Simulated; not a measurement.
# FeCo3: how settings move the results

Aim, for FeCo3: sweep the smearing width on a coarse mesh.

Method: DFT PBE, scalar-relativistic, plane waves, PAW.

1 further run of the same task is left out (set aside as unsound or not needed).

### 1 The structure to begin with

It takes space group Pm-3m (No. 221, cubic). The conventional cell has a = 3.536 Å, b = 3.536 Å, c = 3.536 Å, α = 90.00°, β = 90.00°, γ = 90.00°. Fe (site symmetry m-3m) has 12 Co at 2.50 Å as nearest neighbours. Co (site symmetry 4/mmm) has 4 Fe at 2.50 Å and 8 Co at 2.50 Å as nearest neighbours.

As a file:

```
Fe Co
1.0
     3.53570    0.00000    0.00000
     0.00000    3.53570    0.00000
     0.00000    0.00000    3.53570
Fe Co
1 3
Direct
  0.00000 0.00000 0.00000
  0.50000 0.50000 0.00000
  0.50000 0.00000 0.50000
  0.00000 0.50000 0.50000
```

The structure comes from the Materials Project (structure only); it is used as listed.

### 2 The base input

input.yaml reads:

```yaml
crystal:
  lattice:
    - [3.53570262, 0.0, 0.0]
    - [0.0, 3.53570262, 0.0]
    - [0.0, 0.0, 3.53570262]
  atoms:
    - { symbol: Fe, position: [0.0, 0.0, 0.0], spin: 2.92 }
    - { symbol: Co, position: [0.5, 0.5, 0.0], spin: 1.9 }
    - { symbol: Co, position: [0.5, 0.0, 0.5], spin: 1.9 }
    - { symbol: Co, position: [0.0, 0.5, 0.5], spin: 1.9 }
basis:
  ecutwfc: 420
kpoints:
  mp_grid: { grid: [12, 12, 12] }
hamiltonian:
  xc: pbe
scf:
  occupations: { method: gaussian, width: 0.1 }
output:
  forces: true
  stress: true
  eigenvalues: true
  populations: true
  write_density: true
  write_potential: true
  elf: true
  volumetric_format: npy
magnetization:
  spin_polarized: true
```

Its results, from an earlier run: -4964.7224 eV/atom at zero smearing, pressure 1.57 GPa, largest force 0.000 eV/Å, no gap on the mesh, site moments Fe +2.61, Co +1.68 (×3) μB, in 14 SCF cycles and 29 s.

### 3 Smearing width on a coarse mesh set to Gaussian 0.01 eV

input.yaml reads:

```yaml
crystal:
  lattice:
    - [3.53570262, 0.0, 0.0]
    - [0.0, 3.53570262, 0.0]
    - [0.0, 0.0, 3.53570262]
  atoms:
    - { symbol: Fe, position: [0.0, 0.0, 0.0], spin: 2.88 }
    - { symbol: Co, position: [0.5, 0.5, 0.0], spin: 1.85 }
    - { symbol: Co, position: [0.5, 0.0, 0.5], spin: 1.85 }
    - { symbol: Co, position: [0.0, 0.5, 0.5], spin: 1.85 }
basis:
  ecutwfc: 420
kpoints:
  mp_grid: { grid: [6, 6, 6] }
hamiltonian:
  xc: pbe
scf:
  occupations: { method: gaussian, width: 0.01 }
output:
  forces: true
  stress: true
  eigenvalues: true
  populations: true
magnetization:
  spin_polarized: true
```

Launch:

```
$ dft run input.yaml --threads 1 --pin off --max-ram 2560MiB --backend cpu --events-out ev --progress --plain --runs-dir out
```

What it wrote:

```text
Warning: RAYON_NUM_THREADS=1 ignored (pool sized by the plan → 1); use --threads N
Engine: dft, aarch64-unknown-linux-gnu
Pseudopotentials: kind: paw
Pseudopotential: Fe, paw, valence charge 16, recommended cutoff 420 eV (normal), Fe.paw
Pseudopotential: Co, paw, valence charge 17, recommended cutoff 420 eV (normal), Co.paw
Functional definition: PBE
  parameter kappa = 0.804
  parameter beta = 0.06672455060314922
  exchange = pbe_x(kappa = kappa, mu = beta*pi^2/3)
  correlation = pbe_c(beta = beta)
Crystal: 4 atoms, lattice volume = 44.201 Å³
Basis set: ecut = 420 eV, 847 PW (Γ), exchange–correlation on 48×48×48 points (8 copies of the dense FFT grid, shifted against one another)
Bands: 46, of which v1, the nominal top of the filled ones, is band 34 counted from 1 (33 counted from 0)
Symmetry: 48 space group operations
Space group: Pm-3m (ITA 221), of the structure as read, at distance tolerance 3.5e-5 Å
Magnetic group: BNS 221.92 (UNI 1594), of the structure as read, at distance tolerance 3.5e-5 Å
k-points: 20 of 216
Non-local potential: Fe, projectors of the file, l = 0: 3, l = 1: 2, l = 2: 3, l = 3: 1
Non-local potential: Co, projectors of the file, l = 0: 3, l = 1: 2, l = 2: 3, l = 3: 1
PAW form: soft (Blöchl's): semilocal exchange-correlation on the pseudo side does not see the compensation charge
PAW one-centre angular grid: Fe, 590 points (default); XC on 64 Gauss nodes
PAW one-centre angular grid: Co, 590 points (default); XC on 64 Gauss nodes
Initial density: superposition of atomic densities (chi_scale 0.1, normalization cell)
Starting moments: Σ|m| = 8.43 μB on 4 of 4 sites
Initial wavefunctions: pseudopotential atomic-orbital guess
Functional: x = pbe(κ = 0.804, μ = 0.2195149727645171), c = pbe(β = 0.06672455060314922)
SCF iter   1: F=—  HF=-19857.857411 eV  |F-HF|=—  |Δ(HF+E_count)|=         —  Δρ=9.15e-2 (↑4.83e-2 ↓9.15e-2)  dr2=4.62e0  dr2_m=4.01e-1  M=7.692 μB ∫|m|=7.914 μB  β_m=0.30  ethr=3.10e-3  ⟨swp⟩=5.4  Hψ=6122  notcnv=0
Mixer restart at iter 1: flushing history
preconditioner: auto → Resta (q_TF=auto, 2.924 Å⁻¹)  ε∞=15.1  [insulator: Δε(μ)=0.017 eV  Ē_g=8.801 eV  σ=0.010 eV  W_gap=0.64  n_scr=18 (ndim 8)  ℏωp=33.0 eV  f_vac=0.000  D(μ)=5.32/eV (n_scr^D=80)  ε∞_Penn≈15.1]
spin=Collinear: Resta preconditioning applied to the charge; magnetization (m = ρ↑ − ρ↓) channel mixes plain (no charge-response kernel on spin).
SCF iter   2: F=—  HF=-19856.371152 eV  |F-HF|=—  |Δ(HF+E_count)|=    1.49e0  Δρ=4.16e-2 (↑1.98e-2 ↓4.16e-2)  dr2=2.90e-1  dr2_m=3.40e-1  M=7.917 μB ∫|m|=8.211 μB  β_m=0.36  ethr=3.10e-3  ⟨swp⟩=2.3  Hψ=2981  notcnv=0  defer=184
SCF iter   3: F=—  HF=-19857.468406 eV  |F-HF|=—  |Δ(HF+E_count)|=    1.10e0  Δρ=2.28e-2 (↑2.28e-2 ↓1.58e-2)  dr2=4.31e-2  dr2_m=1.27e-1  M=7.861 μB ∫|m|=8.239 μB  β_m=0.59  ethr=4.32e-4  ⟨swp⟩=2.1  Hψ=2349  notcnv=0  defer=186
SCF iter   4: F=—  HF=-19858.612630 eV  |F-HF|=—  |Δ(HF+E_count)|=    1.14e0  Δρ=2.14e-2 (↑2.14e-2 ↓8.58e-3)  dr2=1.56e-1  dr2_m=4.47e-2  M=7.861 μB ∫|m|=8.317 μB  β_m=0.79  ethr=6.43e-5  ⟨swp⟩=2.8  Hψ=3747  notcnv=0  defer=186
SCF iter   5: F=—  HF=-19858.870160 eV  |F-HF|=—  |Δ(HF+E_count)|=   2.58e-1  Δρ=8.50e-3 (↑8.40e-3 ↓8.50e-3)  dr2=6.48e-2  dr2_m=7.03e-3  M=7.639 μB ∫|m|=8.178 μB  β_m=0.61  ethr=6.43e-5  ⟨swp⟩=3.0  Hψ=3944  notcnv=0  defer=186
SCF iter   6: F=—  HF=-19858.864286 eV  |F-HF|=—  |Δ(HF+E_count)|=   5.87e-3  Δρ=3.23e-3 (↑3.23e-3 ↓3.19e-3)  dr2=1.56e-3  dr2_m=3.45e-3  M=7.639 μB ∫|m|=8.178 μB  β_m=0.69  ethr=6.43e-5  ⟨swp⟩=2.8  Hψ=3399  notcnv=0  defer=183
SCF iter   7: F=—  HF=-19858.862399 eV  |F-HF|=—  |Δ(HF+E_count)|=   1.89e-3  Δρ=1.72e-3 (↑1.39e-3 ↓1.72e-3)  dr2=1.67e-3  dr2_m=4.45e-4  M=7.639 μB ∫|m|=8.175 μB  β_m=0.84  ethr=2.32e-6  ⟨swp⟩=2.0  Hψ=3508  notcnv=0  defer=183
SCF iter   8: F=—  HF=-19858.865172 eV  |F-HF|=—  |Δ(HF+E_count)|=   2.77e-3  Δρ=1.12e-3 (↑1.12e-3 ↓8.21e-4)  dr2=7.31e-5  dr2_m=3.70e-4  M=7.639 μB ∫|m|=8.182 μB  β_m=0.92  ethr=2.32e-6  ⟨swp⟩=2.1  Hψ=2984  notcnv=0  defer=183
SCF iter   9: F=—  HF=-19858.865156 eV  |F-HF|=—  |Δ(HF+E_count)|=   1.66e-5  Δρ=3.14e-4 (↑3.14e-4 ↓2.60e-4)  dr2=2.66e-5  dr2_m=2.57e-5  M=7.639 μB ∫|m|=8.182 μB  β_m=0.96  ethr=1.09e-7  ⟨swp⟩=2.3  Hψ=2522  notcnv=0  defer=183
SCF iter  10: F=—  HF=-19858.865154 eV  |F-HF|=—  |Δ(HF+E_count)|=   1.80e-6  Δρ=1.77e-4 (↑1.18e-4 ↓1.77e-4)  dr2=1.10e-5  dr2_m=6.23e-6  M=7.639 μB ∫|m|=8.182 μB  β_m=0.98  ethr=3.97e-8  ⟨swp⟩=1.9  Hψ=2212  notcnv=0  defer=183
SCF iter  11: F=—  HF=-19858.865154 eV  |F-HF|=—  |Δ(HF+E_count)|=   2.65e-7  Δρ=8.55e-5 (↑2.62e-5 ↓8.55e-5)  dr2=4.32e-6  dr2_m=3.96e-7  M=7.639 μB ∫|m|=8.182 μB  β_m=0.99  ethr=1.64e-8  ⟨swp⟩=2.0  Hψ=2821  notcnv=0  defer=183
SCF iter  12: F=—  HF=-19858.865154 eV  |F-HF|=—  |Δ(HF+E_count)|=   2.20e-7  Δρ=2.17e-5 (↑2.17e-5 ↓1.72e-5)  dr2=3.19e-7  dr2_m=4.52e-8  M=7.639 μB ∫|m|=8.182 μB  β_m=1.00  ethr=6.45e-9  ⟨swp⟩=1.5  Hψ=1996  notcnv=0  defer=183
SCF iter  13: F=—  HF=-19858.865154 eV  |F-HF|=—  |Δ(HF+E_count)|=   7.71e-9  Δρ=1.58e-5 (↑1.13e-5 ↓1.58e-5)  dr2=1.86e-7  dr2_m=3.58e-9  M=7.639 μB ∫|m|=8.182 μB  β_m=0.73  ethr=4.75e-10  ⟨swp⟩=2.0  Hψ=2977  notcnv=0  defer=183
SCF iter  14: F=—  HF=-19858.865154 eV  |F-HF|=—  |Δ(HF+E_count)|=   3.17e-8  Δρ=6.31e-6 (↑4.49e-6 ↓6.31e-6)  dr2=2.76e-8  dr2_m=7.81e-10  M=7.639 μB ∫|m|=8.182 μB  β_m=0.86  ethr=2.77e-10  ⟨swp⟩=1.6  Hψ=2219  notcnv=0  defer=183
SCF iter  15: F=-19858.865154 eV  HF=-19858.865154 eV  |F-HF|=4.73e-10  |Δ(HF+E_count)|=   5.26e-9  Δρ=7.06e-7 (↑7.06e-7 ↓6.90e-7)  dr2=4.50e-10  dr2_m=4.43e-12  M=7.639 μB ∫|m|=8.182 μB  ethr=4.13e-11  ⟨swp⟩=6.7  Hψ=6932  notcnv=0
SCF 1 converged in 15 iterations: F = -19858.865154 eV  dr2 = 4.50e-10
SCF converged after 15 iterations
Magnetization: 7.6389 μB (37.3194 up, 29.6806 down)
Absolute magnetization: 8.1841 μB (∫|ρ↑−ρ↓|, with the PAW one-centre terms)
Spin contamination: 0.1247 ħ² per cell (⟨S²⟩ above its minimum at these occupations)
Per-site moments (μB) at R_I (Å): [(2.661329029584227, 1.0312992107801802), (1.7363826755225296, 1.0312992107801802), (1.736382675522527, 1.0312992107801802), (1.7363826755225267, 1.0312992107801802)]
Free energy (F): -19858.865154 eV
Harris-Foulkes:  -19858.865154 eV  (|F-HF|=4.73e-10)
Internal energy: -19858.865154 eV  (E = F + TS)
E sigma→0 (E₀):  -19858.865154 eV
Entropy (-TS):   -0.000000 eV (-0.000 meV/atom)
Fermi energy:    18.580045 eV
--- Per-component energies (eV) ---
  E_band       = -951.582618
  E_kinetic    = 1710.209449
  E_local      = -10614.875429  (includes V_loc(G=0)·N_el)
  E_nonlocal   = 1582.677063
  E_hartree    = 4451.631031
  E_xc         = -594.663259
  E_vxc        = -767.028084  (∫ρ·V_xc dr)
  E_paw        = -5912.797880  (= ΣΔE_a)
  E_vpaw       = -1765.826044  (= ΣTr[D̂ρ^β])
  E_aug_tail   = 0.001043  (compensation charges beyond the density's cutoff)
  E_ewald      = -10481.047173
  E_smearing   = -0.000000  (= −TS)
  E_closure    = 0.000000  (closes the sum)
  Σ components = -19858.865154   (vs F -19858.865154, Δ=0.00e0)
--- Forces (eV/Å), atoms counted from 1 ---
  atom   1  Fe    -0.00000000     0.00000000     0.00000000
  atom   2  Co     0.00000000     0.00000000    -0.00000000
  atom   3  Co     0.00000000    -0.00000000    -0.00000000
  atom   4  Co     0.00000000    -0.00000000    -0.00000000
  max |Σ_I F_I| component: 1.61e-28 eV/Å
--- Stress (GPa, compression-positive) ---
        2.810234       0.000000      -0.000000
        0.000000       2.810234       0.000000
        0.000000       0.000000       2.810234
  P = ⅓ Tr σ = 2.8102 GPa (28.102 kbar)
--- Band table (eV; the first three rows and the last of 40) ---
  k-point 0 ↑: bands = ["-77.4930", "-77.4426", "-77.4426", "-69.8138", "-40.8546", "-40.8546", "-40.8546", "-40.6656", "-40.6656", "-40.6656", "-40.6335", "-40.6335", "-40.6335", "-35.8536", "-35.8536", "-35.8536", "9.6204", "13.2587", "13.2587", "13.3500", "13.9973", "13.9973", "13.9973", "15.9710", "15.9710", "15.9710", "16.9469", "16.9469", "17.7150", "17.7814", "17.7814", "18.1164", "18.1164", "18.1164", "18.3304", "18.3304", "18.3304", "21.0461", "21.0461", "21.0461", "28.0646", "28.0646", "28.1528", "33.0311", "33.0311", "33.0311"]
  k-point 1 ↑: bands = ["-77.4901", "-77.4455", "-77.4425", "-69.8138", "-40.8480", "-40.8480", "-40.8430", "-40.6680", "-40.6680", "-40.6662", "-40.6460", "-40.6376", "-40.6376", "-35.8556", "-35.8541", "-35.8541", "9.9841", "13.3447", "13.4500", "13.5216", "14.1176", "14.1391", "14.1391", "15.8252", "16.0854", "16.0854", "16.8154", "16.9972", "17.4441", "17.4441", "17.5585", "17.6097", "17.7090", "18.0318", "18.0318", "18.1168", "18.3306", "19.5236", "22.0993", "22.0993", "28.1348", "28.1768", "30.1557", "31.6375", "31.6375", "32.0839"]
  k-point 2 ↑: bands = ["-77.4824", "-77.4531", "-77.4424", "-69.8138", "-40.8330", "-40.8330", "-40.8135", "-40.6770", "-40.6761", "-40.6761", "-40.6673", "-40.6437", "-40.6437", "-35.8596", "-35.8549", "-35.8549", "11.0135", "13.2997", "13.9050", "13.9759", "14.4541", "14.5668", "14.5668", "15.4381", "16.2763", "16.2763", "16.4190", "16.4190", "16.5012", "17.1036", "17.1682", "17.1696", "17.3252", "17.5194", "17.5194", "17.5588", "18.1174", "18.3311", "24.1227", "24.1227", "28.3514", "28.3714", "29.0616", "29.0616", "30.5593", "30.9123"]
  k-point 19 ↓: bands = ["-75.3336", "-75.3336", "-75.3336", "-66.7018", "-38.8605", "-38.7326", "-38.7326", "-38.7326", "-38.5785", "-38.5785", "-38.5394", "-38.5394", "-38.5394", "-32.8189", "-32.8189", "-32.8189", "14.4089", "14.4089", "14.4089", "14.5105", "17.5783", "17.5783", "17.5783", "17.7467", "17.7467", "17.7467", "17.8999", "17.8999", "18.1718", "18.3245", "18.3245", "18.3245", "19.8501", "19.8501", "19.8501", "20.3017", "20.3017", "20.3017", "20.4471", "20.4471", "25.8994", "25.8994", "25.8994", "26.1894", "39.3939", "39.3939"]
--- Löwdin populations: 4 sites ---
  site symbol       q [e]    m [muB]
     0     Fe     15.7810     2.7123
     1     Co     16.7677     1.7287
     2     Co     16.7677     1.7287
     3     Co     16.7677     1.7287
  spilling = 0.013669 (of n_electrons = 67.000000)
```

Run time: 9.1 s. Hardware: 1 thread of Arm Neoverse V2, shared host; peak memory 0.42 GiB.

Result: -4964.7163 eV/atom at zero smearing, pressure 2.81 GPa and no gap on the mesh. Site moments in spheres: Fe +2.66, Co +1.74 (×3) μB; cell moment 7.64 μB.

(Part 1 of 3 ends here.)
